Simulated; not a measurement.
**AsH+ (doublet): the correlation ladder at distance As1–H2 = 1.658 Å, cc-pVTZ**

Aim: climb from Hartree-Fock through coupled cluster and multireference methods for AsH+ (doublet) at one geometry and basis, and see what each rung misses.

Computed with an electronic-structure code, Gaussian basis. Level: cc-pVTZ, core rule «outside noble gas», up to 14 orbitals frozen.

The runs, in order: UHF; CCSD(T) on ROHF; CCSD(T) on UHF; BCCD(T) on ROHF; CISD; CCSDT(Q) on ROHF; CCSDT(Q) on UHF; CASSCF and MRCISD+Q, 3 electrons in 3 orbitals; CASSCF and NEVPT2, 3 electrons in 3 orbitals; CASSCF and MRCISD+Q, 5 electrons in 5 orbitals; CASSCF and NEVPT2, 5 electrons in 5 orbitals; Full CI.

16 further runs of the same task are left out: 13 that didn't finish, 3 set aside as unsound or not needed.

## (1) The geometry

The geometry derives from a PBE0/def2-TZVP stationary point (not a proven minimum). One bond is set to the value named and the two fragments are kept rigid. No spin-orbit coupling is included. The filled d shell of As may be among the frozen orbitals whatever the setting's name suggests; the logs give the count.

2 atoms, charge 1, spin multiplicity 2.

Atoms are counted from 1 here; the program's logs count them from 0.

Bond lengths: As1–H2 1.658 Å.

In the tables R marks a restricted open-shell determinant and U an unrestricted one; 'pair' is the active space of 3 electrons in 3 orbitals; 'valence' is the active space of 5 electrons in 5 orbitals; energies count from the table's Hartree-Fock row.

## (2) UHF

File in.yaml:

```yaml
crystal:
  periodic: [false, false, false]
  atoms:
    - {symbol: As, position_ang: [0.000000, 0.000000, 0.000000]}
    - {symbol: H, position_ang: [0.000000, 0.000000, 1.658000]}
basis:
  gaussian: {orbitals: cc-pVTZ}
total_charge: 1
magnetization: {spin_polarized: true, initial_magnetization: 1}
hamiltonian: {xc: hf}
output: {orbitals: {seedname: orbitals}}
```

On the command line:

```bash
$ dft run in.yaml --threads 1 --pin off --events-out ev --progress --plain --max-ram 2393MiB
```

Output:

```text
Functional definition: HF
  name "HF"
  cite "Fock, Z. Phys. 61, 126 (1930) doi:10.1007/BF01340294"
  parent pbe
  exchange = exact_x
  correlation = 0
361 factors; integrals over basis functions are off by at most 9.7e-4 eV
mean field evaluation 1: about -60802.4792 eV, gradient 6.4e0 eV
mean field evaluation 2: about -60802.4801 eV, gradient 6.4e0 eV
mean field evaluation 4: about -60802.8006 eV, gradient 8.1e-1 eV
mean field evaluation 8: about -60802.8079 eV, gradient 7.7e-4 eV
mean field evaluation 16: about -60802.7599 eV, gradient 5.0e-1 eV
mean field evaluation 32: about -60802.4791 eV, gradient 6.4e0 eV
mean field -60802.80785833 eV, -2234.4619751702 hartree, gradient 1.1e-5 eV, S^2 0.762742; 0 other end points of the search recorded, 0 dependent functions left out
reference -60802.80785833 eV, -2234.4619751702 hartree; 17, 16 occupied and 40, 41 virtual orbitals, 361 factors
Total energy: -60802.80785833 eV, -2234.4619751702 hartree
```

It took 0.51 s on 1 thread of Arm Neoverse V2, shared host.

From the report: ⟨S²⟩ of the determinant 0.763 (pure doublet: 0.75).

## (3) CCSD(T) on ROHF

File in.yaml:

```yaml
crystal:
  periodic: [false, false, false]
  atoms:
    - {symbol: As, position_ang: [0.000000, 0.000000, 0.000000]}
    - {symbol: H, position_ang: [0.000000, 0.000000, 1.658000]}
basis:
  gaussian: {orbitals: cc-pVTZ}
total_charge: 1
magnetization: {spin_polarized: false, initial_magnetization: 1}
correlation: {method: ccsd_t, electrons: outside_noble_gas}
```

Same command.

Output, shortened:

```text
Functional definition: HF
  name "HF"
  cite "Fock, Z. Phys. 61, 126 (1930) doi:10.1007/BF01340294"
  parent pbe
[...]
361 factors; integrals over basis functions are off by at most 9.7e-4 eV
[...]
mean field -60802.68250085 eV, -2234.4573683677 hartree, gradient 2.8e-6 eV, S^2 0.750000; 3 other end points of the search recorded, 0 dependent functions left out
[...]
14 core orbitals not correlated: weight in the atoms' cores, before any rotation towards them, 1.000 or more for the frozen orbitals, at most 0.000 for the correlated occupied ones
reference -60802.68250085 eV, -2234.4573683677 hartree; 3, 2 occupied and 40, 41 virtual orbitals, 361 factors
second order -2.28584976 eV of doubles, -0.07310464 eV of singles
cycle   1  -2.77483727 eV  change   -4.1e-1 eV  update   5.4e-2
[...]
cycle  11  -2.96602028 eV  change   -1.2e-7 eV  update   1.1e-6
perturbative correction -0.07637357 eV, -0.0028066769 hartree
Total energy: -60805.72489470 eV, -2234.5691742795 hartree
```

Run time: 1.2 s. Hardware: 1 thread of Arm Neoverse V2, shared host.

From the report: correlation -3.0424 eV; T1 0.020; largest double amplitude 0.09.

## (4) CCSD(T) on UHF

Edit in.yaml of step 3 so:

```diff
@@ -8,3 +8,3 @@
 total_charge: 1
-magnetization: {spin_polarized: false, initial_magnetization: 1}
+magnetization: {spin_polarized: true, initial_magnetization: 1}
 correlation: {method: ccsd_t, electrons: outside_noble_gas}
```

Same command.

Output, shortened:

```text
Functional definition: HF
  name "HF"
  cite "Fock, Z. Phys. 61, 126 (1930) doi:10.1007/BF01340294"
  parent pbe
[...]
361 factors; integrals over basis functions are off by at most 9.7e-4 eV
[...]
mean field -60802.80785833 eV, -2234.4619751702 hartree, gradient 3.0e-6 eV, S^2 0.762742; 7 other end points of the search recorded, 0 dependent functions left out
determinant -60802.80785833 eV, -2234.4619751702 hartree, with singles and doubles -60805.71572181 eV, -2234.5688371820 hartree
determinant -60801.04070155 eV, -2234.3970333563 hartree, with singles and doubles -60803.31388029 eV, -2234.4805711341 hartree
determinant -60800.85665557 eV, -2234.3902697914 hartree, with singles and doubles -60803.29467111 eV, -2234.4798652099 hartree
14 core orbitals not correlated: weight in the atoms' cores, before any rotation towards them, 1.000 or more for the frozen orbitals, at most 0.000 for the correlated occupied ones
reference -60802.80785833 eV, -2234.4619751702 hartree; 3, 2 occupied and 40, 41 virtual orbitals, 361 factors
second order -2.22573961 eV of doubles, -0.00000000 eV of singles
cycle   1  -2.84038035 eV  change   -1.8e-1 eV  update   1.7e-2
[...]
cycle   8  -2.84819343 eV  change    3.0e-6 eV  update   4.1e-6
perturbative correction -0.07297803 eV, -0.0026818931 hartree
Total energy: -60805.72902978 eV, -2234.5693262411 hartree
```

It took 1.8 s on 1 thread of Arm Neoverse V2, shared host.

From the report: ⟨S²⟩ of the determinant 0.763 (pure doublet: 0.75); correlation -2.9212 eV; T1 0.013; largest double amplitude 0.09.

## (5) BCCD(T) on ROHF

Edit in.yaml of step 4 so:

```diff
@@ -8,3 +8,3 @@
 total_charge: 1
-magnetization: {spin_polarized: true, initial_magnetization: 1}
-correlation: {method: ccsd_t, electrons: outside_noble_gas}
+magnetization: {spin_polarized: false, initial_magnetization: 1}
+correlation: {method: bccd_t, electrons: outside_noble_gas}
```

Same command.

Output, shortened:

```text
Functional definition: HF
  name "HF"
  cite "Fock, Z. Phys. 61, 126 (1930) doi:10.1007/BF01340294"
  parent pbe
[...]
361 factors; integrals over basis functions are off by at most 9.7e-4 eV
[...]
mean field -60802.68250085 eV, -2234.4573683677 hartree, gradient 2.8e-6 eV, S^2 0.750000; 3 other end points of the search recorded, 0 dependent functions left out
[...]
14 core orbitals not correlated: weight in the atoms' cores, before any rotation towards them, 1.000 or more for the frozen orbitals, at most 0.000 for the correlated occupied ones
reference -60802.68250085 eV, -2234.4573683677 hartree; 3, 2 occupied and 40, 41 virtual orbitals, 361 factors
second order -2.28584976 eV of doubles, -0.07310464 eV of singles
cycle   1  -2.78320130 eV  change   -4.2e-1 eV  update   5.4e-2
[...]
cycle  11  -2.96621291 eV  change    1.9e-8 eV  update   1.8e-6
perturbative correction -0.07595035 eV, -0.0027911239 hartree
Total energy: -60805.72466411 eV, -2234.5691658056 hartree
```

Run time: 1.4 s. Hardware: 1 thread of Arm Neoverse V2, shared host.

From the report: correlation -3.0422 eV; largest double amplitude 0.09.

## (6) CISD

Edit in.yaml of step 5 so:

```diff
@@ -9,2 +9,2 @@
 magnetization: {spin_polarized: false, initial_magnetization: 1}
-correlation: {method: bccd_t, electrons: outside_noble_gas}
+correlation: {active_space: {ras: {orbitals: [2, 1, 40], electrons: 5, max_holes: 2, max_particles: 2}, fixed_orbitals: true}}
```

Launched as before.

Output:

```text
Functional definition: HF
  name "HF"
  cite "Fock, Z. Phys. 61, 126 (1930) doi:10.1007/BF01340294"
  parent pbe
  exchange = exact_x
  correlation = 0
361 factors; integrals over basis functions are off by at most 9.7e-4 eV
mean field evaluation 1: about -60802.4581 eV, gradient 7.4e0 eV
mean field evaluation 2: about -60802.4588 eV, gradient 7.4e0 eV
mean field evaluation 4: about -60802.6816 eV, gradient 5.6e-1 eV
mean field evaluation 8: about -60802.6825 eV, gradient 1.7e-4 eV
mean field evaluation 16: about -60802.6825 eV, gradient 1.4e-6 eV
mean field -60802.68250085 eV, -2234.4573683677 hartree, gradient 2.8e-6 eV, S^2 0.750000; 3 other end points of the search recorded, 0 dependent functions left out
reference -60802.68250085 eV, -2234.4573683677 hartree; 17, 16 occupied and 40, 41 virtual orbitals, 361 factors
state -60805.57326053 eV, -2234.5636018265 hartree
Total energy: -60805.57326053 eV, -2234.5636018265 hartree
```

It took 0.84 s on 1 thread of Arm Neoverse V2, shared host.

From the report: 5,083 determinants.

## (7) CCSDT(Q) on ROHF

Edit in.yaml of step 6 so:

```diff
@@ -9,2 +9,2 @@
 magnetization: {spin_polarized: false, initial_magnetization: 1}
-correlation: {active_space: {ras: {orbitals: [2, 1, 40], electrons: 5, max_holes: 2, max_particles: 2}, fixed_orbitals: true}}
+correlation: {method: ccsdt_q, electrons: outside_noble_gas}
```

Same command.

Output, shortened:

```text
Functional definition: HF
  name "HF"
  cite "Fock, Z. Phys. 61, 126 (1930) doi:10.1007/BF01340294"
  parent pbe
[...]
598 factors; integrals over basis functions are off by at most 2.0e-7 eV
[...]
mean field -60802.68250465 eV, -2234.4573685076 hartree, gradient 2.8e-6 eV, S^2 0.750000; 2 other end points of the search recorded, 0 dependent functions left out
[...]
14 core orbitals not correlated: weight in the atoms' cores, before any rotation towards them, 1.000 or more for the frozen orbitals, at most 0.000 for the correlated occupied ones
reference -60802.68250465 eV, -2234.4573685076 hartree; 3, 2 occupied and 40, 41 virtual orbitals, 598 factors
second order -2.28586211 eV of doubles, -0.07310491 eV of singles
cycle   1  -2.77483367 eV  change   -4.1e-1 eV  update   5.8e-2
[...]
cycle  14  -3.05919462 eV  change    3.8e-7 eV  update   4.1e-7
perturbative correction -0.00180892 eV, -0.0000664765 hartree
Total energy: -60805.74350819 eV, -2234.5698583128 hartree
```

It took 9 s on 1 thread of Arm Neoverse V2, shared host.

From the report: correlation -3.0610 eV; T1 0.020; largest double amplitude 0.10.

## (8) CCSDT(Q) on UHF

Edit in.yaml of step 7 so:

```diff
@@ -8,3 +8,3 @@
 total_charge: 1
-magnetization: {spin_polarized: false, initial_magnetization: 1}
+magnetization: {spin_polarized: true, initial_magnetization: 1}
 correlation: {method: ccsdt_q, electrons: outside_noble_gas}
```

The command is unchanged.

Output, shortened:

```text
Functional definition: HF
  name "HF"
  cite "Fock, Z. Phys. 61, 126 (1930) doi:10.1007/BF01340294"
  parent pbe
[...]
598 factors; integrals over basis functions are off by at most 2.0e-7 eV
[...]
mean field -60802.80786262 eV, -2234.4619753280 hartree, gradient 3.3e-6 eV, S^2 0.762742; 6 other end points of the search recorded, 0 dependent functions left out
determinant -60802.80786262 eV, -2234.4619753280 hartree, with singles and doubles -60805.71573441 eV, -2234.5688376450 hartree
determinant -60801.04070764 eV, -2234.3970335801 hartree, with singles and doubles -60803.31389637 eV, -2234.4805717253 hartree
determinant -60800.85666237 eV, -2234.3902700412 hartree, with singles and doubles -60803.29468951 eV, -2234.4798658859 hartree
14 core orbitals not correlated: weight in the atoms' cores, before any rotation towards them, 1.000 or more for the frozen orbitals, at most 0.000 for the correlated occupied ones
reference -60802.80786262 eV, -2234.4619753280 hartree; 3, 2 occupied and 40, 41 virtual orbitals, 598 factors
second order -2.22575130 eV of doubles, -0.00000000 eV of singles
cycle   1  -2.64095336 eV  change   -4.2e-1 eV  update   6.0e-2
[...]
cycle  14  -2.93819203 eV  change    4.3e-7 eV  update   3.3e-7
perturbative correction -0.00174772 eV, -0.0000642277 hartree
Total energy: -60805.74780237 eV, -2234.5700161211 hartree
```

Wall time 9 s (1 thread of Arm Neoverse V2, shared host).

From the report: ⟨S²⟩ of the determinant 0.763 (pure doublet: 0.75); correlation -2.9399 eV; T1 0.013; largest double amplitude 0.10.

## (9) CASSCF and MRCISD+Q, 3 electrons in 3 orbitals

File in.yaml:

```yaml
crystal:
  periodic: [false, false, false]
  atoms:
    - {symbol: As, position_ang: [0.000000, 0.000000, 0.000000]}
    - {symbol: H, position_ang: [0.000000, 0.000000, 1.658000]}
basis:
  gaussian: {orbitals: cc-pVTZ}
total_charge: 1
magnetization: {spin_polarized: false, initial_magnetization: 1}
correlation: {method: fic_mrcisd_q, electrons: outside_noble_gas, active_space: {window: {electrons: 3, orbitals: 3}}}
```

The command is unchanged.

Output, shortened:

```text
Functional definition: HF
  name "HF"
  cite "Fock, Z. Phys. 61, 126 (1930) doi:10.1007/BF01340294"
  parent pbe
[...]
361 factors; integrals over basis functions are off by at most 9.7e-4 eV
[...]
mean field -60802.68250085 eV, -2234.4573683677 hartree, gradient 2.8e-6 eV, S^2 0.750000; 3 other end points of the search recorded, 0 dependent functions left out
reference -60802.68250085 eV, -2234.4573683677 hartree; 17, 16 occupied and 40, 41 virtual orbitals, 361 factors
state -60803.24316628 eV, -2234.4779724423 hartree
contracted CI cycle   1: correlation 0.00000000 eV, 0.0000000000 hartree, residual 1.17e1 eV
contracted CI cycle   2: correlation -2.26801516 eV, -0.0833480197 hartree, residual 2.31e0 eV
contracted CI cycle   3: correlation -2.36818141 eV, -0.0870290616 hartree, residual 7.71e-1 eV
[...]
contracted CI cycle   2: correlation -2.32014205 eV, -0.0852636475 hartree, residual 2.64e0 eV
contracted CI cycle   3: correlation -2.45601548 eV, -0.0902569042 hartree, residual 8.29e-1 eV
contracted CI cycle   4: correlation -2.47188476 eV, -0.0908400895 hartree, residual 3.08e-1 eV
contracted CI cycle   5: correlation -2.47357408 eV, -0.0909021707 hartree, residual 9.74e-2 eV
contracted CI cycle   6: correlation -2.47373771 eV, -0.0909081840 hartree, residual 3.04e-2 eV
contracted CI cycle   7: correlation -2.47375235 eV, -0.0909087219 hartree, residual 8.80e-3 eV
contracted CI cycle   8: correlation -2.47375370 eV, -0.0909087717 hartree, residual 2.61e-3 eV
contracted CI cycle   9: correlation -2.47375383 eV, -0.0909087765 hartree, residual 8.23e-4 eV
state -60803.13721608 eV, -2234.4740788442 hartree; corrected -60805.75895401 eV, -2234.5704259360 hartree
state -60803.24316628 eV, -2234.4779724423 hartree; corrected -60805.76419700 eV, -2234.5706186123 hartree
Total energy: -60805.76419700 eV, -2234.5706186123 hartree
```

Run time: 2 s. Hardware: 1 thread of Arm Neoverse V2, shared host.

From the report: 5 determinants; active occupations 1.96, 1.00, 0.04.

[end of part 1 of 2]
